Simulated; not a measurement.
# Sn: one atom moved over a plane, part 2 of 2

Aim: for Sn, map the energy of atom 1 (Sn) over a plane.

DFT PBE, scalar-relativistic, plane waves, PAW.

### Step 8. Point p = -0.450, q = -0.225

The input, input.yaml:

```yaml
crystal:
  lattice:
    - [-2.9401404553, 2.9401404553, 1.5993019889]
    - [2.9401404553, -2.9401404553, 1.5993019889]
    - [2.9401404553, 2.9401404553, -1.5993019889]
  atoms:
    - { symbol: Sn, position: [0.603129856, 0.1796568123, 0.4234730437] }
    - { symbol: Sn, position: [0.0, 0.0, 0.0] }
basis:
  ecutwfc: 420
kpoints:
  mp_grid: { grid: [16, 16, 16] }
hamiltonian:
  xc: pbe
scf:
  occupations: { method: gaussian, width: 0.15 }
output:
  forces: true
  stress: true
  eigenvalues: true
```

Started as:

```console
$ dft run input.yaml --threads 1 --pin off --max-ram 2560MiB --backend cpu --events-out ev --progress --plain --runs-dir out
```

What it wrote:

```text
Warning: RAYON_NUM_THREADS=1 ignored (pool sized by the plan → 1); use --threads N
Engine: dft, aarch64-unknown-linux-gnu
Pseudopotentials: kind: paw
Pseudopotential: Sn, paw, valence charge 14, recommended cutoff 420 eV (normal), Sn.paw
Functional definition: PBE
  parameter kappa = 0.804
  parameter beta = 0.06672455060314922
  exchange = pbe_x(kappa = kappa, mu = beta*pi^2/3)
  correlation = pbe_c(beta = beta)
Crystal: 2 atoms, lattice volume = 55.300 Å³
Basis set: ecut = 420 eV, 1109 PW (Γ), exchange–correlation on 60×60×60 points (8 copies of the dense FFT grid, shifted against one another)
Bands: 18, of which v1, the nominal top of the filled ones, is band 14 counted from 1 (13 counted from 0)
Symmetry: 4 space group operations
Space group: C2/m (ITA 12), of the structure as read, at distance tolerance 3.8e-5 Å
k-points: 1098 of 4096
Non-local potential: Sn, projectors of the file, l = 0: 2, l = 1: 2, l = 2: 2, l = 3: 2
PAW form: soft (Blöchl's): semilocal exchange-correlation on the pseudo side does not see the compensation charge
PAW one-centre angular grid: Sn, 590 points (default); XC on 64 Gauss nodes
Initial density: superposition of atomic densities (neutral atoms: chi_scale 0, normalization atom), corrected by the library's trained network
Initial wavefunctions: pseudopotential atomic-orbital guess
Functional: x = pbe(κ = 0.804, μ = 0.2195149727645171), c = pbe(β = 0.06672455060314922)
SCF iter   1: F=—  HF=-12047.714130 eV  |F-HF|=—  |Δ(HF+E_count)|=         —  Δρ=1.23e-3  dr2=7.26e-4  ethr=1.77e-3  ⟨swp⟩=5.4  Hψ=98233  notcnv=0
preconditioner: auto → Kerker (q_TF=auto, 2.436 Å⁻¹)  [metal: Δε(μ)=0.004 eV  Ē_g=20.327 eV  σ=0.150 eV  W_gap=0.02  n_scr=16 (ndim 8)  ℏωp=26.4 eV  f_vac=0.000  D(μ)=1.04/eV (n_scr^D=4)]
SCF iter   2: F=—  HF=-12047.713268 eV  |F-HF|=—  |Δ(HF+E_count)|=   8.63e-4  Δρ=8.28e-4  dr2=3.95e-4  ethr=2.59e-6  ⟨swp⟩=2.1  Hψ=43373  notcnv=0
SCF iter   3: F=—  HF=-12047.713279 eV  |F-HF|=—  |Δ(HF+E_count)|=   1.08e-5  Δρ=3.58e-4  dr2=7.95e-5  ethr=1.41e-6  ⟨swp⟩=2.6  Hψ=35301  notcnv=0
SCF iter   4: F=—  HF=-12047.713295 eV  |F-HF|=—  |Δ(HF+E_count)|=   1.68e-5  Δρ=1.40e-4  dr2=6.65e-6  ethr=2.84e-7  ⟨swp⟩=3.0  Hψ=35771  notcnv=0
SCF iter   5: F=—  HF=-12047.713293 eV  |F-HF|=—  |Δ(HF+E_count)|=   2.75e-6  Δρ=4.94e-5  dr2=9.69e-7  ethr=2.37e-8  ⟨swp⟩=2.0  Hψ=30730  notcnv=0
SCF iter   6: F=-12047.713292 eV  HF=-12047.713292 eV  |F-HF|=3.19e-8  |Δ(HF+E_count)|=   3.41e-7  Δρ=9.51e-6  dr2=3.64e-8  ethr=3.57e-10  ⟨swp⟩=3.6  Hψ=83636  notcnv=0
SCF 1 converged in 6 iterations: F = -12047.713292 eV  dr2 = 3.64e-8
SCF converged after 6 iterations
Free energy (F): -12047.713292 eV
Harris-Foulkes:  -12047.713292 eV  (|F-HF|=3.19e-8)
Internal energy: -12047.701576 eV  (E = F + TS)
E sigma→0 (E₀):  -12047.707434 eV
Entropy (-TS):   -0.011717 eV (-5.858 meV/atom)
Fermi energy:    10.453390 eV
--- Per-component energies (eV) ---
  E_band       = -174.209789
  E_kinetic    = 374.779366
  E_local      = -1794.967583  (includes V_loc(G=0)·N_el)
  E_nonlocal   = -64.577934
  E_hartree    = 1106.737050
  E_xc         = -765.815398
  E_vxc        = -192.989631  (∫ρ·V_xc dr)
  E_paw        = -8272.268800  (= ΣΔE_a)
  E_vpaw       = -709.921892  (= ΣTr[D̂ρ^β])
  E_aug_tail   = -0.000001  (compensation charges beyond the density's cutoff)
  E_ewald      = -2631.588276
  E_smearing   = -0.011717  (= −TS)
  E_closure    = -0.000000  (closes the sum)
  Σ components = -12047.713292   (vs F -12047.713292, Δ=0.00e0)
--- Forces (eV/Å), atoms counted from 1 ---
  atom   1  Sn     0.00000000     3.32387795     0.71591018
  atom   2  Sn     0.00000000    -3.32387795    -0.71591018
  max |Σ_I F_I| component: 4.44e-16 eV/Å
--- Stress (GPa, compression-positive) ---
       -1.957317       0.000000       0.000000
        0.000000      20.518135       4.271837
        0.000000       4.271827       2.153863
  P = ⅓ Tr σ = 6.9049 GPa (69.049 kbar)
--- Band table (eV; the first three rows and the last of 1098) ---
  k-point 0: bands = ["-11.5195", "-11.2272", "-11.1977", "-11.1757", "-11.0310", "-11.0214", "-10.9456", "-10.8932", "-10.8589", "-10.6861", "-0.8136", "6.8660", "8.3558", "8.8150", "12.6554", "16.6812", "17.0119", "17.1279"]
  k-point 1: bands = ["-11.5177", "-11.2256", "-11.1981", "-11.1749", "-11.0361", "-11.0159", "-10.9460", "-10.8932", "-10.8602", "-10.6883", "-0.7813", "6.5522", "8.4892", "8.9461", "12.8099", "16.5260", "16.7470", "17.1317"]
  k-point 2: bands = ["-11.5127", "-11.2212", "-11.1991", "-11.1725", "-11.0436", "-11.0074", "-10.9470", "-10.8931", "-10.8637", "-10.6949", "-0.6847", "5.8989", "8.6739", "9.2819", "13.2324", "15.9934", "16.3895", "16.8002"]
  k-point 1097: bands = ["-11.4793", "-11.1787", "-11.1512", "-11.1031", "-11.1027", "-10.9883", "-10.9881", "-10.8891", "-10.8792", "-10.7864", "1.9951", "3.1658", "5.7503", "6.3986", "14.6590", "16.0757", "19.4896", "20.4876"]
```

It took 53 s on 1 thread of Arm Neoverse V1, shared host; peak memory 0.99 GiB.

### Step 9. Point p = -0.450, q = 0.225

input.yaml, as its differences from that of step 8:

```diff
@@ -6,3 +6,3 @@
   atoms:
-    - { symbol: Sn, position: [0.603129856, 0.1796568123, 0.4234730437] }
+    - { symbol: Sn, position: [0.7438162315, 0.3203431877, 0.4234730437] }
     - { symbol: Sn, position: [0.0, 0.0, 0.0] }
```

Started as:

```console
$ dft run input.yaml --threads 1 --pin off --max-ram 2560MiB --backend cpu --events-out ev --progress --plain --runs-dir out
```

What it wrote:

```text
Warning: RAYON_NUM_THREADS=1 ignored (pool sized by the plan → 1); use --threads N
[... 8 set-up lines as earlier in the session ...]
Crystal: 2 atoms, lattice volume = 55.300 Å³
Basis set: ecut = 420 eV, 1109 PW (Γ), exchange–correlation on 60×60×60 points (8 copies of the dense FFT grid, shifted against one another)
Bands: 18, of which v1, the nominal top of the filled ones, is band 14 counted from 1 (13 counted from 0)
[... 2 set-up lines as earlier in the session ...]
k-points: 1098 of 4096
[... 6 set-up lines as earlier in the session ...]
SCF iter   1: F=—  HF=-12048.015722 eV  |F-HF|=—  |Δ(HF+E_count)|=         —  Δρ=1.09e-3  dr2=4.67e-4  ethr=1.77e-3  ⟨swp⟩=5.4  Hψ=97751  notcnv=0
preconditioner: auto → Kerker (q_TF=auto, 2.436 Å⁻¹)  [metal: Δε(μ)=0.000 eV  Ē_g=20.312 eV  σ=0.150 eV  W_gap=0.00  n_scr=16 (ndim 8)  ℏωp=26.4 eV  f_vac=0.000  D(μ)=1.12/eV (n_scr^D=4)]
SCF iter   2: F=—  HF=-12048.014758 eV  |F-HF|=—  |Δ(HF+E_count)|=   9.64e-4  Δρ=7.56e-4  dr2=2.31e-4  ethr=1.67e-6  ⟨swp⟩=2.0  Hψ=43791  notcnv=0
SCF iter   3: F=—  HF=-12048.014785 eV  |F-HF|=—  |Δ(HF+E_count)|=   2.65e-5  Δρ=4.37e-4  dr2=8.77e-5  ethr=8.24e-7  ⟨swp⟩=2.0  Hψ=35138  notcnv=0
SCF iter   4: F=—  HF=-12048.014841 eV  |F-HF|=—  |Δ(HF+E_count)|=   5.65e-5  Δρ=1.77e-4  dr2=1.06e-5  ethr=3.13e-7  ⟨swp⟩=2.0  Hψ=35180  notcnv=0
SCF iter   5: F=—  HF=-12048.014835 eV  |F-HF|=—  |Δ(HF+E_count)|=   5.90e-6  Δρ=6.13e-5  dr2=1.27e-6  ethr=3.77e-8  ⟨swp⟩=2.0  Hψ=30745  notcnv=0
SCF iter   6: F=-12048.014835 eV  HF=-12048.014835 eV  |F-HF|=1.03e-8  |Δ(HF+E_count)|=   6.08e-7  Δρ=6.07e-6  dr2=1.82e-8  ethr=3.57e-10  ⟨swp⟩=4.0  Hψ=92859  notcnv=0
SCF 1 converged in 6 iterations: F = -12048.014835 eV  dr2 = 1.82e-8
SCF converged after 6 iterations
Free energy (F): -12048.014835 eV
Harris-Foulkes:  -12048.014835 eV  (|F-HF|=1.03e-8)
Internal energy: -12048.002284 eV  (E = F + TS)
E sigma→0 (E₀):  -12048.008559 eV
Entropy (-TS):   -0.012551 eV (-6.276 meV/atom)
Fermi energy:    10.493192 eV
--- Per-component energies (eV) ---
  E_band       = -172.914347
  E_kinetic    = 374.468770
  E_local      = -1785.602976  (includes V_loc(G=0)·N_el)
  E_nonlocal   = -64.616456
  E_hartree    = 1102.895393
  E_xc         = -765.692097
  E_vxc        = -192.840960  (∫ρ·V_xc dr)
  E_paw        = -8272.375304  (= ΣΔE_a)
  E_vpaw       = -710.112783  (= ΣTr[D̂ρ^β])
  E_aug_tail   = -0.000001  (compensation charges beyond the density's cutoff)
  E_ewald      = -2637.079612
  E_smearing   = -0.012551  (= −TS)
  E_closure    = -0.000000  (closes the sum)
  Σ components = -12048.014835   (vs F -12048.014835, Δ=0.00e0)
--- Forces (eV/Å), atoms counted from 1 ---
  atom   1  Sn     0.00000000     1.76816849     0.54651096
  atom   2  Sn     0.00000000    -1.76816849    -0.54651096
  max |Σ_I F_I| component: 2.22e-16 eV/Å
--- Stress (GPa, compression-positive) ---
        1.043812       0.000000       0.000000
        0.000000      10.916626       4.100707
        0.000000       4.100702       4.031216
  P = ⅓ Tr σ = 5.3306 GPa (53.306 kbar)
--- Band table (eV; the first three rows and the last of 1098) ---
  k-point 0: bands = ["-11.2963", "-11.1831", "-11.1454", "-11.1196", "-10.9656", "-10.9448", "-10.9024", "-10.8832", "-10.8333", "-10.6875", "-0.7717", "6.8760", "8.5233", "8.6751", "12.7280", "16.7279", "16.8157", "17.2894"]
  k-point 1: bands = ["-11.2948", "-11.1828", "-11.1462", "-11.1166", "-10.9647", "-10.9441", "-10.9045", "-10.8832", "-10.8350", "-10.6892", "-0.7390", "6.5648", "8.6090", "8.8523", "12.8853", "16.4846", "16.7415", "17.1057"]
  k-point 2: bands = ["-11.2904", "-11.1817", "-11.1484", "-11.1081", "-10.9620", "-10.9428", "-10.9096", "-10.8839", "-10.8389", "-10.6941", "-0.6413", "5.9113", "8.7298", "9.2546", "13.3199", "15.9106", "16.4151", "16.7962"]
  k-point 1097: bands = ["-11.2421", "-11.1870", "-11.0466", "-11.0195", "-10.9940", "-10.9806", "-10.9180", "-10.8997", "-10.8742", "-10.7889", "2.1613", "3.0724", "5.7070", "6.4485", "14.6882", "16.0317", "19.7196", "20.2532"]
```

It took 53 s on 1 thread of Arm Neoverse V1, shared host; peak memory 1 GiB.

### Step 10. p = -0.225, q = -0.450

input.yaml, as its differences from that of step 9:

```diff
@@ -6,3 +6,3 @@
   atoms:
-    - { symbol: Sn, position: [0.7438162315, 0.3203431877, 0.4234730437] }
+    - { symbol: Sn, position: [0.5710501465, 0.1093136246, 0.4617365219] }
     - { symbol: Sn, position: [0.0, 0.0, 0.0] }
@@ -20 +20,5 @@
   eigenvalues: true
+  write_density: true
+  write_potential: true
+  elf: true
+  volumetric_format: npy
```

Started as:

```console
$ dft run input.yaml --threads 1 --pin off --max-ram 2560MiB --backend cpu --events-out ev --progress --plain --runs-dir out
```

What it wrote:

```text
[... 28 lines left out ...]
SCF 1 converged in 6 iterations: F = -12048.152036 eV  dr2 = 3.45e-8
SCF converged after 6 iterations
Free energy (F): -12048.152036 eV
Harris-Foulkes:  -12048.152036 eV  (|F-HF|=3.07e-8)
Internal energy: -12048.140986 eV  (E = F + TS)
E sigma→0 (E₀):  -12048.146511 eV
Entropy (-TS):   -0.011049 eV (-5.525 meV/atom)
Fermi energy:    10.477047 eV
--- Per-component energies (eV) ---
  E_band       = -171.987671
  E_kinetic    = 373.468471
  E_local      = -1743.487667  (includes V_loc(G=0)·N_el)
  E_nonlocal   = -64.753389
  E_hartree    = 1082.458926
  E_xc         = -765.380561
  E_vxc        = -192.400064  (∫ρ·V_xc dr)
  E_paw        = -8272.125374  (= ΣΔE_a)
  E_vpaw       = -709.726980  (= ΣTr[D̂ρ^β])
  E_aug_tail   = -0.000001  (compensation charges beyond the density's cutoff)
  E_ewald      = -2658.321392
  E_smearing   = -0.011049  (= −TS)
  E_closure    = -0.000000  (closes the sum)
  Σ components = -12048.152036   (vs F -12048.152036, Δ=0.00e0)
--- Forces (eV/Å), atoms counted from 1 ---
  atom   1  Sn     0.00000000     1.48656761     0.19696051
  atom   2  Sn     0.00000000    -1.48656761    -0.19696051
  max |Σ_I F_I| component: 2.78e-17 eV/Å
--- Stress (GPa, compression-positive) ---
       -1.525094       0.000000       0.000000
        0.000000      10.028362       0.985759
        0.000000       0.985760       0.474131
  P = ⅓ Tr σ = 2.9925 GPa (29.925 kbar)
--- Band table (eV; the first three rows and the last of 1098) ---
  k-point 0: bands = ["-11.3097", "-11.1022", "-11.0808", "-11.0724", "-10.9894", "-10.9836", "-10.8620", "-10.8318", "-10.8217", "-10.6824", "-0.6060", "6.7902", "8.3527", "8.7171", "13.2129", "16.4681", "16.9469", "17.1713"]
  k-point 1: bands = ["-11.3062", "-11.0998", "-11.0806", "-11.0730", "-10.9898", "-10.9805", "-10.8629", "-10.8330", "-10.8235", "-10.6864", "-0.5721", "6.4742", "8.4883", "8.8670", "13.3664", "16.2303", "16.6756", "17.0735"]
  k-point 2: bands = ["-11.2961", "-11.0933", "-11.0800", "-11.0745", "-10.9889", "-10.9734", "-10.8656", "-10.8368", "-10.8286", "-10.6982", "-0.4704", "5.8170", "8.6697", "9.2614", "13.7954", "15.6717", "16.1007", "16.9001"]
  k-point 1097: bands = ["-11.2645", "-11.0586", "-11.0389", "-11.0081", "-10.9889", "-10.9604", "-10.8949", "-10.8616", "-10.8381", "-10.8115", "2.5949", "3.0935", "5.8054", "5.9014", "14.3943", "16.9728", "19.4181", "20.0363"]
```

It took 72 s on 1 thread of Arm Neoverse V1, shared host; peak memory 1 GiB.

Axes a, b and c in the maps are those of this run's conventional cell (a, b, c = 6.694, 5.880, 3.199 Å).

Density in a lattice plane of the grid's cell (edges 6.69 and 3.20 Å, at 0.000 of the third edge), which holds Sn.

Values in e/Å³, 6 rows by 12 columns:
```
 4.81  0.74  0.14  0.06  0.08  0.26  1.72  4.83  1.46  0.40  0.66  3.96
 0.44  0.18  0.09  0.07  0.16  1.09 10.68 10.90  1.23  0.31  0.38  0.68
 0.19  0.18  0.15  0.14  0.29  1.92  7.34  2.42  0.33  0.15  0.14  0.17
 0.44  0.69  0.36  0.21  0.27  0.66  0.83  0.32  0.14  0.09  0.10  0.19
 4.81  3.95  0.60  0.18  0.15  0.19  0.20  0.18  0.15  0.13  0.19  0.75
16.59  4.22  0.37  0.10  0.08  0.12  0.24  0.47  0.43  0.27  0.45  4.22
```
Columns run along the first of these edges and rows up along the second, over one cell in 12 and 6 even steps from the bottom left corner. Atoms in the plane (fractional): Sn at (0.54, 0.65), Sn at (0.00, 0.00).

ELF in the same plane.

Values, 6 rows by 12 columns:
```
0.10 0.32 0.33 0.10 0.19 0.35 0.26 0.10 0.27 0.50 0.35 0.12
0.33 0.38 0.23 0.17 0.37 0.31 0.01 0.01 0.29 0.51 0.34 0.32
0.42 0.40 0.38 0.40 0.41 0.25 0.02 0.21 0.36 0.36 0.30 0.35
0.34 0.33 0.36 0.50 0.43 0.33 0.32 0.35 0.31 0.16 0.21 0.37
0.10 0.12 0.35 0.46 0.40 0.38 0.41 0.39 0.30 0.28 0.39 0.32
0.00 0.12 0.36 0.28 0.18 0.32 0.37 0.32 0.32 0.46 0.39 0.11
```
Columns run along the first of these edges and rows up along the second, over one cell in 12 and 6 even steps from the bottom left corner. Atoms in the plane (fractional): Sn at (0.54, 0.65), Sn at (0.00, 0.00).

Both are smooth fields of the valence electrons: close to the nuclei they are not physical.

Outside the cores ELF peaks at 0.55 on the Sn–Sn line, 1.4 Å from Sn.

### Step 11. At p = -0.225, q = 0.000

input.yaml, as its differences from that of step 10:

```diff
@@ -6,3 +6,3 @@
   atoms:
-    - { symbol: Sn, position: [0.5710501465, 0.1093136246, 0.4617365219] }
+    - { symbol: Sn, position: [0.7117365219, 0.25, 0.4617365219] }
     - { symbol: Sn, position: [0.0, 0.0, 0.0] }
```

Started as:

```console
$ dft run input.yaml --threads 1 --pin off --max-ram 2560MiB --backend cpu --events-out ev --progress --plain --runs-dir out
```

What it wrote:

```text
[... 28 lines left out ...]
SCF 1 converged in 6 iterations: F = -12048.245016 eV  dr2 = 3.51e-8
SCF converged after 6 iterations
Free energy (F): -12048.245016 eV
Harris-Foulkes:  -12048.245016 eV  (|F-HF|=3.27e-8)
Internal energy: -12048.234340 eV  (E = F + TS)
E sigma→0 (E₀):  -12048.239678 eV
Entropy (-TS):   -0.010676 eV (-5.338 meV/atom)
Fermi energy:    10.468000 eV
--- Per-component energies (eV) ---
  E_band       = -171.689045
  E_kinetic    = 373.406832
  E_local      = -1741.450088  (includes V_loc(G=0)·N_el)
  E_nonlocal   = -64.727657
  E_hartree    = 1081.736571
  E_xc         = -765.279711
  E_vxc        = -192.292632  (∫ρ·V_xc dr)
  E_paw        = -8272.345807  (= ΣΔE_a)
  E_vpaw       = -710.090730  (= ΣTr[D̂ρ^β])
  E_aug_tail   = -0.000001  (compensation charges beyond the density's cutoff)
  E_ewald      = -2659.574480
  E_smearing   = -0.010676  (= −TS)
  E_closure    = 0.000000  (closes the sum)
  Σ components = -12048.245016   (vs F -12048.245016, Δ=0.00e0)
--- Forces (eV/Å), atoms counted from 1 ---
  atom   1  Sn     0.00000000     0.92704819     0.15151417
  atom   2  Sn     0.00000000    -0.92704819    -0.15151417
  max |Σ_I F_I| component: 1.11e-16 eV/Å
--- Stress (GPa, compression-positive) ---
        0.913861       0.000000       0.000000
        0.000000       5.056659       1.528372
        0.000000       1.528371       1.400981
  P = ⅓ Tr σ = 2.4572 GPa (24.572 kbar)
--- Band table (eV; the first three rows and the last of 1098) ---
  k-point 0: bands = ["-11.2117", "-11.1173", "-11.0734", "-11.0652", "-10.9113", "-10.9027", "-10.9018", "-10.9004", "-10.8135", "-10.6963", "-0.5964", "6.7906", "8.5038", "8.5846", "13.2419", "16.6788", "16.7558", "17.1475"]
  k-point 1: bands = ["-11.2092", "-11.1176", "-11.0707", "-11.0668", "-10.9140", "-10.9026", "-10.9009", "-10.8969", "-10.8155", "-10.6990", "-0.5624", "6.4786", "8.5771", "8.7923", "13.3978", "16.3300", "16.5247", "17.1852"]
  k-point 2: bands = ["-11.2019", "-11.1182", "-11.0714", "-11.0629", "-10.9207", "-10.8997", "-10.8980", "-10.8914", "-10.8213", "-10.7068", "-0.4602", "5.8239", "8.7002", "9.2413", "13.8382", "15.6437", "16.0384", "17.0601"]
  k-point 1097: bands = ["-11.1538", "-11.1148", "-10.9705", "-10.9598", "-10.9511", "-10.9287", "-10.9010", "-10.8869", "-10.8742", "-10.8418", "2.7027", "2.9984", "5.7538", "5.9602", "15.4195", "15.4285", "19.6452", "19.8415"]
```

Wall time 73 s (1 thread of Arm Neoverse V1, shared host); peak memory 1 GiB.

Axes a, b and c in the maps are those of this run's conventional cell (a, b, c = 6.694, 5.880, 3.199 Å).

Density in a lattice plane of the grid's cell (edges 6.69 and 3.20 Å, at 0.000 of the third edge), which holds Sn.

Ten even steps from '0' (0.07 e/Å³) to '9' (16.59 e/Å³):
```
630000000000255200000135
100000000002696200000012
000000000013663000000000
000000000002220000000000
000000000000000000000000
000000000000000000000000
000000000000000000000000
121000000000000000000000
653100000000000000000003
962000000000011100000026
```
Columns run along the first of these edges and rows up along the second, over one cell in 24 and 10 even steps from the bottom left corner. Atoms in the plane (fractional): Sn at (0.54, 0.79), Sn at (0.00, 0.00).

ELF in the same plane.

Values, 6 rows by 12 columns:
```
0.10 0.33 0.33 0.14 0.33 0.33 0.02 0.00 0.27 0.52 0.33 0.12
0.33 0.39 0.25 0.26 0.39 0.25 0.02 0.15 0.36 0.48 0.32 0.32
0.42 0.40 0.40 0.43 0.40 0.33 0.31 0.33 0.39 0.28 0.29 0.36
0.33 0.33 0.35 0.47 0.43 0.37 0.39 0.40 0.31 0.23 0.29 0.39
0.10 0.12 0.35 0.40 0.26 0.33 0.39 0.33 0.31 0.37 0.45 0.32
0.00 0.12 0.36 0.23 0.18 0.36 0.31 0.15 0.29 0.45 0.39 0.11
```
Columns run along the first of these edges and rows up along the second, over one cell in 12 and 6 even steps from the bottom left corner. Atoms in the plane (fractional): Sn at (0.54, 0.79), Sn at (0.00, 0.00).

Both are smooth fields of the valence electrons: close to the nuclei they are not physical.

Outside the cores ELF peaks at 0.56 on the Sn–Sn line, 1.4 Å from Sn.

### Step 12. All points together

Energy above the undisturbed cell in eV/cell; points alike by symmetry are filled in, and a dash was not computed:

| p \ q | -0.450 | -0.225 | 0.000 | 0.225 | 0.450 |
| --- | --- | --- | --- | --- | --- |
| -0.450 | 0.776 | 0.630 | 0.469 | 0.329 | 0.227 |
| -0.225 | 0.192 | – | 0.099 | – | – |
| 0.000 | 0.033 | – | 0.000 | – | 0.033 |
| 0.225 | 0.192 | – | 0.099 | – | – |
| 0.450 | 0.776 | 0.630 | 0.469 | 0.329 | 0.227 |

Pressure in GPa:

| p \ q | -0.450 | -0.225 | 0.000 | 0.225 | 0.450 |
| --- | --- | --- | --- | --- | --- |
| -0.450 | 7.7 | 6.9 | 6.0 | 5.3 | 4.8 |
| -0.225 | 3.0 | – | 2.5 | – | – |
| 0.000 | 1.6 | – | 1.4 | – | 1.6 |
| 0.225 | 3.0 | – | 2.5 | – | – |
| 0.450 | 7.7 | 6.9 | 6.0 | 5.3 | 4.8 |

### Step 13. Summary of results

The summary covers parts 1 to 2.

| quantity | value |
| --- | --- |
| highest point | 0.776 eV/cell at (p, q) = (-0.450, -0.450) |
| lowest point away from the origin | 0.033 eV/cell at (0.000, -0.450) |

The undisturbed cell is the lowest computed point.
